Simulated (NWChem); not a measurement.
# MN12-SX/cc-pVDZ run of AsH3 (arsine)

Aim: the energy difference between two shapes of AsH3 (arsine) at MN12-SX/cc-pVDZ, from 2 runs. 

Program for the calculation: NWChem 7.3.0.

1 further run of the same task is left out (set aside as unsound or not needed).

**Measured values to compare with.**

NIST CCCBDB quotes, for the gas: dipole moment 0.2 D.

How close the calculation comes is told below.

## (1) Starting point

AsH3 has 4 atoms, charge 0, and is taken as a singlet. SMILES: `[AsH3]`. Geometry: relaxed at PBE0-D4/def2-TZVP.

Bond lengths: As1–H2 1.522 Å, As1–H3 1.522 Å, As1–H4 1.522 Å. Angles: H2–As1–H3 92.0°, H2–As1–H4 92.0°, H3–As1–H4 92.0°.

## (2) Energy and one-electron properties at MN12-SX/cc-pVDZ

input.nw reads:

```
start input
title "AsH3 properties"
memory stack 880 mb heap 220 mb global 1100 mb

geometry units au noautoz
  As -0.40780290  0.92143046 -0.65384524
  H   0.66121517  1.19109438  2.00197586
  H  -2.01822750 -1.33320178  0.11546227
  H   1.76481523 -0.77951203 -1.46359288
end

basis spherical bse
  As library cc-pVDZ
  H library cc-pVDZ
end

dft
  xc mn12-sx
  grid medium
  maxiter 200
  mulliken
end

property
  esp
  mulliken
  moldenfile
  molden_norm janpa
end

task dft property
```

The run is started by

```bash
$ nwchem input.nw > input.out
```

The log of the run, cut to the lines that bear on the results:

```text
[...]
 Group name             C3
[...]
          Wavefunction type:  closed shell.
          No. of atoms     :     4
          No. of electrons :    36
[...]
          Charge           :     0
          Spin multiplicity:     1
[...]
          AO basis - number of functions:    42
[...]
              XC Information
              --------------
                      MN12-SX Method XC Functional
                     Hartree-Fock (Exact) Exchange  0.250
                       MN12-SX Exchange Functional  1.000
                     MN12-SX Correlation Potential  1.000
[...]
 d= 0,ls=0.0,diis     1  -2237.0979418740 -2.27D+03  9.56D-03  4.92D-01     3.6
[...]
 d= 0,ls=0.0,diis     6  -2237.1279243333 -3.58D-08  3.34D-06  2.71D-08    13.4
         Total DFT energy =    -2237.127924333322
      One electron energy =    -3183.270511686414
           Coulomb energy =      994.476612180280
    Exchange-Corr. energy =      -83.487202924649
 Nuclear repulsion energy =       35.153178097462
[...]
      Total Density - Mulliken Population Analysis
     ---------------------------------------------
    Atom       Charge   Shell Charges
 -----------   ------   -------------------------------------------------------
    1 As  33    32.99   2.00  2.00  2.04  1.01  0.75  6.00  6.02  1.70  1.39  9.89  0.19
    2 H    1     1.00   0.71  0.28  0.02
    3 H    1     1.00   0.71  0.28  0.02
    4 H    1     1.00   0.71  0.28  0.02
[...]
```

Run time: 14 s. Hardware: 1 thread of AMD EPYC 7B13 (Zen 3), shared host; peak memory 0.13 GiB.

Atomic charges (e):

```csv
atom,Mulliken,Löwdin
As1,+0.013,+0.120
H2,-0.004,-0.040
H3,-0.004,-0.040
H4,-0.004,-0.040
```

## (3) The distorted shape

a.nw reads:

```
start a
title "AsH3"
memory total 2200 mb

geometry units angstroms noautoz
  As      -0.210276       0.497093      -0.352371
  H        0.381909       0.654755       1.056461
  H       -1.071198      -0.694999       0.037239
  H        0.924713      -0.408252      -0.754400
end

basis spherical bse
  * library cc-pVDZ
end

dft
  xc mn12-sx
  mult 1
  grid medium
  iterations 200
  mulliken
  print medium
end

property
  esp
  mulliken
  moldenfile
  molden_norm janpa
end

task dft property
```

The run is started by

```bash
$ nwchem a.nw > a.out
```

The log of the run, cut to the lines that bear on the results:

```text
[...]
          Wavefunction type:  closed shell.
          No. of atoms     :     4
          No. of electrons :    36
[...]
          Charge           :     0
          Spin multiplicity:     1
[...]
          AO basis - number of functions:    42
[...]
              XC Information
              --------------
                      MN12-SX Method XC Functional
                     Hartree-Fock (Exact) Exchange  0.250
                       MN12-SX Exchange Functional  1.000
                     MN12-SX Correlation Potential  1.000
[...]
 d= 0,ls=0.0,diis     1  -2237.0976747980 -2.27D+03  9.57D-03  4.92D-01     4.5
[...]
 d= 0,ls=0.0,diis     6  -2237.1276690264 -3.85D-08  3.94D-06  3.15D-08    19.2
         Total DFT energy =    -2237.127669026449
      One electron energy =    -3183.290872732775
           Coulomb energy =      994.487170152385
    Exchange-Corr. energy =      -83.487516103737
 Nuclear repulsion energy =       35.163549657677
[...]
      Total Density - Mulliken Population Analysis
     ---------------------------------------------
    Atom       Charge   Shell Charges
 -----------   ------   -------------------------------------------------------
    1 As  33    32.99   2.00  2.00  2.04  1.01  0.75  6.00  6.02  1.70  1.39  9.89  0.19
    2 H    1     1.00   0.70  0.29  0.02
    3 H    1     1.00   0.71  0.28  0.02
    4 H    1     1.00   0.71  0.28  0.02
[...]
```

Wall time 20 s (1 thread of AMD EPYC 7B13 (Zen 3), shared host); peak memory 0.19 GiB.

Atomic charges (e):

```csv
atom,Mulliken,Löwdin
As1,+0.014,+0.120
H2,-0.005,-0.040
H3,-0.004,-0.040
H4,-0.005,-0.040
```

## (4) Results

At MN12-SX/cc-pVDZ:

| quantity | value |
| --- | --- |
| first shape: total energy | -2237.12792 Eh |
| first shape: dipole moment | 0.43 D |
| first shape: HOMO energy | -7.40 eV |
| first shape: LUMO energy | 0.28 eV |
| first shape: HOMO–LUMO gap | 7.68 eV |
| distorted shape: total energy | -2237.12767 Eh |
| distorted shape: dipole moment | 0.44 D |
| distorted shape: HOMO energy | -7.40 eV |
| distorted shape: LUMO energy | 0.24 eV |
| distorted shape: HOMO–LUMO gap | 7.64 eV |
| energy change with the atoms displaced | 0.007 eV |

In words: With the atoms displaced the energy rises by 0.01 eV (0.7 kJ/mol). The first shape isn't relaxed at this level, so the change isn't measured from a minimum. The measured dipole moment is 0.20 D (NIST CCCBDB); the computed value is 0.23 D (117 %) too high.
